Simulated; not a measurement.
# CH2Ga (sextet): wave-function methods side by side, cc-pVTZ

How much of the correlation energy of CH2Ga (sextet) does each wave-function method recover here?

Computed with an electronic-structure code, Gaussian basis. Level: cc-pVTZ, core rule «outside noble gas», up to 15 orbitals frozen.

To be run: UHF; CCSD(T) on ROHF; CCSD(T) on UHF; BCCD(T) on ROHF; CCSDT(Q) on ROHF; CCSDT(Q) on UHF; CASSCF and MRCISD+Q, 9 electrons in 10 orbitals; CASSCF and NEVPT2, 9 electrons in 10 orbitals.

8 further runs of the same task are left out: 3 for a known fault of the program, 5 set aside as unsound or not needed.

**1. The system**

The geometry is a PBE0/def2-TZVP stationary point (not a proven minimum) of the parent state, kept for this charge and spin. No spin-orbit coupling is included. The filled d shell of Ga may be among the frozen orbitals whatever the setting's name suggests; the logs give the count.

4 atoms, charge 0, spin multiplicity 6.

Atoms are counted from 1 here; the program's logs count them from 0.

Bond lengths: C1–Ga2 1.951 Å, Ga2–H3 1.561 Å, Ga2–H4 1.561 Å. Angles: C1–Ga2–H3 115.9°, C1–Ga2–H4 115.9°, H3–Ga2–H4 128.2°.

As a file:

```xyz
4

C     0.00000    0.00000    1.68753
Ga    0.00000    0.00000   -0.26337
H     0.00000   -1.40465   -0.94522
H     0.00000    1.40465   -0.94522
```

In the tables R marks a restricted open-shell determinant and U an unrestricted one; 'valence' is the active space of 9 electrons in 10 orbitals; energies count from the table's Hartree-Fock row.

**2. UHF**

Input file in.yaml:

```yaml
crystal:
  periodic: [false, false, false]
  atoms:
    - {symbol: C, position_ang: [0.000000, 0.000000, 1.687532]}
    - {symbol: Ga, position_ang: [0.000000, 0.000000, -0.263371]}
    - {symbol: H, position_ang: [0.000000, -1.404653, -0.945221]}
    - {symbol: H, position_ang: [0.000000, 1.404653, -0.945221]}
basis:
  gaussian: {orbitals: cc-pVTZ}
magnetization: {spin_polarized: true, initial_magnetization: 5}
hamiltonian: {xc: hf}
output: {orbitals: {seedname: orbitals}}
```

Command:

```
> dft run in.yaml --threads 1 --pin off --events-out ev --progress --plain --max-ram 2560MiB --backend cpu
```

Log:

```text
Functional definition: HF
  name "HF"
  cite "Fock, Z. Phys. 61, 126 (1930) doi:10.1007/BF01340294"
  parent pbe
  exchange = exact_x
  correlation = 0
802 factors; their error is unknown
mean field evaluation 1: about -53385.4113 eV, gradient 1.1e1 eV
mean field evaluation 2: about -53386.5917 eV, gradient 4.5e0 eV
mean field evaluation 4: about -53386.8614 eV, gradient 1.2e0 eV
mean field evaluation 8: about -53386.9065 eV, gradient 5.8e-2 eV
mean field evaluation 16: about -53387.7492 eV, gradient 6.1e-1 eV
mean field evaluation 32: about -53386.9066 eV, gradient 2.3e-2 eV
mean field evaluation 64: about -53386.9433 eV, gradient 6.0e0 eV
mean field evaluation 96: about -53386.9056 eV, gradient 1.9e-1 eV
mean field -53387.76401725 eV, -1961.9641401077 hartree, gradient 4.5e-6 eV, S^2 8.767247; 3 other end points of the search recorded, 0 dependent functions left out
reference -53387.76401725 eV, -1961.9641401077 hartree; 22, 17 occupied and 79, 84 virtual orbitals, 802 factors
Total energy: -53387.76401725 eV, -1961.9641401077 hartree
```

It took 5.5 s on 1 thread of AMD EPYC 7R13, shared host; peak memory 0.28 GiB.

From the report: ⟨S²⟩ of the determinant 8.767 (pure sextet: 8.75).

**3. CCSD(T) on ROHF**

in.yaml, as its differences from that of step 2:

```diff
@@ -9,4 +9,3 @@
   gaussian: {orbitals: cc-pVTZ}
-magnetization: {spin_polarized: true, initial_magnetization: 5}
-hamiltonian: {xc: hf}
-output: {orbitals: {seedname: orbitals}}
+magnetization: {spin_polarized: false, initial_magnetization: 5}
+correlation: {method: ccsd_t, electrons: outside_noble_gas}
```

Command:

```
> dft run in.yaml --threads 2 --pin off --events-out ev --progress --plain --max-ram 15360MiB --backend cuda --devices 0, --max-vram 18GiB
```

Log (excerpt; [...] marks lines left out):

```text
Functional definition: HF
  name "HF"
  cite "Fock, Z. Phys. 61, 126 (1930) doi:10.1007/BF01340294"
  parent pbe
[...]
610 factors; integrals over basis functions are off by at most 1.3e-3 eV
[...]
mean field -53387.65520415 eV, -1961.9601413002 hartree, gradient 1.4e-6 eV, S^2 8.750000; 12 other end points of the search recorded, 0 dependent functions left out
[...]
determinant -53387.65520415 eV, -1961.9601413002 hartree, with singles and doubles -53392.47904336 eV, -1962.1374141213 hartree
determinant -53387.40275076 eV, -1961.9508638090 hartree, with singles and doubles -53392.62887649 eV, -1962.1429203871 hartree
determinant -53386.02100536 eV, -1961.9000856021 hartree, with singles and doubles -53390.92108480 eV, -1962.0801602003 hartree
determinant -53386.01904139 eV, -1961.9000134278 hartree, with singles and doubles -53390.75027768 eV, -1962.0738831543 hartree
[...]
determinant -53387.40275076 eV, -1961.9508638090 hartree, with singles and doubles -53392.53690435 eV, -1962.1395404735 hartree
determinant -53387.65520415 eV, -1961.9601413002 hartree, with singles and doubles -53392.49440711 eV, -1962.1379787286 hartree
determinant -53387.40275076 eV, -1961.9508638090 hartree, with singles and doubles -53392.53673766 eV, -1962.1395343477 hartree
[...]
15 core orbitals not correlated: weight in the atoms' cores, before any rotation towards them, 0.995 or more for the frozen orbitals, at most 0.005 for the correlated occupied ones
reference -53387.40275076 eV, -1961.9508638090 hartree; 7, 2 occupied and 79, 84 virtual orbitals, 610 factors
second order -4.15230890 eV of doubles, -0.15491584 eV of singles
cycle   1  -4.78981598 eV  change   -7.0e-1 eV  update   7.2e-2
[...]
cycle  11  -5.13398692 eV  change    2.8e-6 eV  update   6.6e-6
perturbative correction -0.19652101 eV, -0.0072220138 hartree
WARN: these amplitudes may be one of several solutions (largest doubles amplitude 0.10, level shift 1.53 eV)
Total energy: -53392.73325869 eV, -1962.1467563622 hartree
```

It took 14 s on 1 × H100 (card shared with other runs) with 2 threads of AMD EPYC 7R13, shared host; peak host memory 0.85 GiB.

From the report: correlation -5.3305 eV; T1 0.026; largest double amplitude 0.10. The report flags that the cluster equations may have other roots.

**4. CCSD(T) on UHF**

in.yaml, as its differences from that of step 3:

```diff
@@ -9,3 +9,3 @@
   gaussian: {orbitals: cc-pVTZ}
-magnetization: {spin_polarized: false, initial_magnetization: 5}
+magnetization: {spin_polarized: true, initial_magnetization: 5}
 correlation: {method: ccsd_t, electrons: outside_noble_gas}
```

Launched as before.

Log (excerpt; [...] marks lines left out):

```text
Functional definition: HF
  name "HF"
  cite "Fock, Z. Phys. 61, 126 (1930) doi:10.1007/BF01340294"
  parent pbe
[...]
610 factors; integrals over basis functions are off by at most 1.3e-3 eV
[...]
mean field -53387.76464394 eV, -1961.9641631382 hartree, gradient 2.7e-6 eV, S^2 8.767246; 11 other end points of the search recorded, 0 dependent functions left out
determinant -53387.76464394 eV, -1961.9641631382 hartree, with singles and doubles -53392.53475205 eV, -1962.1394613781 hartree
determinant -53387.73589028 eV, -1961.9631064608 hartree, with singles and doubles -53392.63829258 eV, -1962.1432664224 hartree
determinant -53386.24455205 eV, -1961.9083007915 hartree, with singles and doubles -53390.97603921 eV, -1962.0821797375 hartree
determinant -53386.04146834 eV, -1961.9008376028 hartree, with singles and doubles -53390.91222230 eV, -1962.0798345093 hartree
determinant -53384.78994251 eV, -1961.8548448769 hartree, with singles and doubles -53389.70354028 eV, -1962.0354162645 hartree
determinant -53384.75069980 eV, -1961.8534027340 hartree, with singles and doubles -53389.80344367 eV, -1962.0390876464 hartree
determinant -53387.76464394 eV, -1961.9641631382 hartree, with singles and doubles -53392.52884723 eV, -1962.1392443797 hartree
determinant -53387.73589028 eV, -1961.9631064608 hartree, with singles and doubles -53392.56283652 eV, -1962.1404934633 hartree
15 core orbitals not correlated: weight in the atoms' cores, before any rotation towards them, 0.995 or more for the frozen orbitals, at most 0.005 for the correlated occupied ones
reference -53387.73589028 eV, -1961.9631064608 hartree; 7, 2 occupied and 79, 84 virtual orbitals, 610 factors
second order -3.91614704 eV of doubles, -0.00000000 eV of singles
cycle   1  -4.82694592 eV  change    3.1e-7 eV  update   3.5e-6
perturbative correction -0.18739606 eV, -0.0068866783 hartree
Total energy: -53392.75023227 eV, -1962.1473801301 hartree
```

Wall time 7.5 s (1 × H100 (card shared with other runs) with 2 threads of AMD EPYC 7R13, shared host); peak host memory 0.85 GiB.

From the report: ⟨S²⟩ of the determinant 8.805 (pure sextet: 8.75); correlation -5.0143 eV; T1 0.026; largest double amplitude 0.10.

**5. BCCD(T) on ROHF**

in.yaml, as its differences from that of step 4:

```diff
@@ -9,3 +9,3 @@
   gaussian: {orbitals: cc-pVTZ}
-magnetization: {spin_polarized: true, initial_magnetization: 5}
-correlation: {method: ccsd_t, electrons: outside_noble_gas}
+magnetization: {spin_polarized: false, initial_magnetization: 5}
+correlation: {method: bccd_t, electrons: outside_noble_gas}
```

The command is unchanged.

Log (excerpt; [...] marks lines left out):

```text
Functional definition: HF
  name "HF"
  cite "Fock, Z. Phys. 61, 126 (1930) doi:10.1007/BF01340294"
  parent pbe
[...]
610 factors; integrals over basis functions are off by at most 1.3e-3 eV
[...]
mean field -53387.65520415 eV, -1961.9601413002 hartree, gradient 1.4e-6 eV, S^2 8.750000; 12 other end points of the search recorded, 0 dependent functions left out
[...]
determinant -53387.65520415 eV, -1961.9601413002 hartree, with singles and doubles -53392.47904336 eV, -1962.1374141213 hartree
determinant -53387.40275076 eV, -1961.9508638090 hartree, with singles and doubles -53392.62887649 eV, -1962.1429203871 hartree
determinant -53386.02100536 eV, -1961.9000856021 hartree, with singles and doubles -53390.92108480 eV, -1962.0801602003 hartree
determinant -53386.01904139 eV, -1961.9000134278 hartree, with singles and doubles -53390.75027768 eV, -1962.0738831543 hartree
[...]
determinant -53387.40275076 eV, -1961.9508638090 hartree, with singles and doubles -53392.53690435 eV, -1962.1395404735 hartree
determinant -53387.65520415 eV, -1961.9601413002 hartree, with singles and doubles -53392.49440711 eV, -1962.1379787286 hartree
determinant -53387.40275076 eV, -1961.9508638090 hartree, with singles and doubles -53392.53673766 eV, -1962.1395343477 hartree
[...]
15 core orbitals not correlated: weight in the atoms' cores, before any rotation towards them, 0.995 or more for the frozen orbitals, at most 0.005 for the correlated occupied ones
reference -53387.40275076 eV, -1961.9508638090 hartree; 7, 2 occupied and 79, 84 virtual orbitals, 610 factors
second order -4.15230890 eV of doubles, -0.15491584 eV of singles
cycle   1  -5.13999007 eV  change   -6.0e-3 eV  update   4.8e-3
[...]
cycle   9  -5.13539500 eV  change    5.6e-7 eV  update   3.5e-6
perturbative correction -0.19582249 eV, -0.0071963437 hartree
WARN: these amplitudes may be one of several solutions (largest doubles amplitude 0.10, level shift 1.53 eV)
Total energy: -53392.73396824 eV, -1962.1467824379 hartree
```

Wall time 7 s (1 × H100 (card shared with other runs) with 2 threads of AMD EPYC 7R13, shared host); peak host memory 0.86 GiB.

From the report: correlation -5.3312 eV; largest double amplitude 0.10. The report flags that the cluster equations may have other roots.

[end of part 1 of 2]
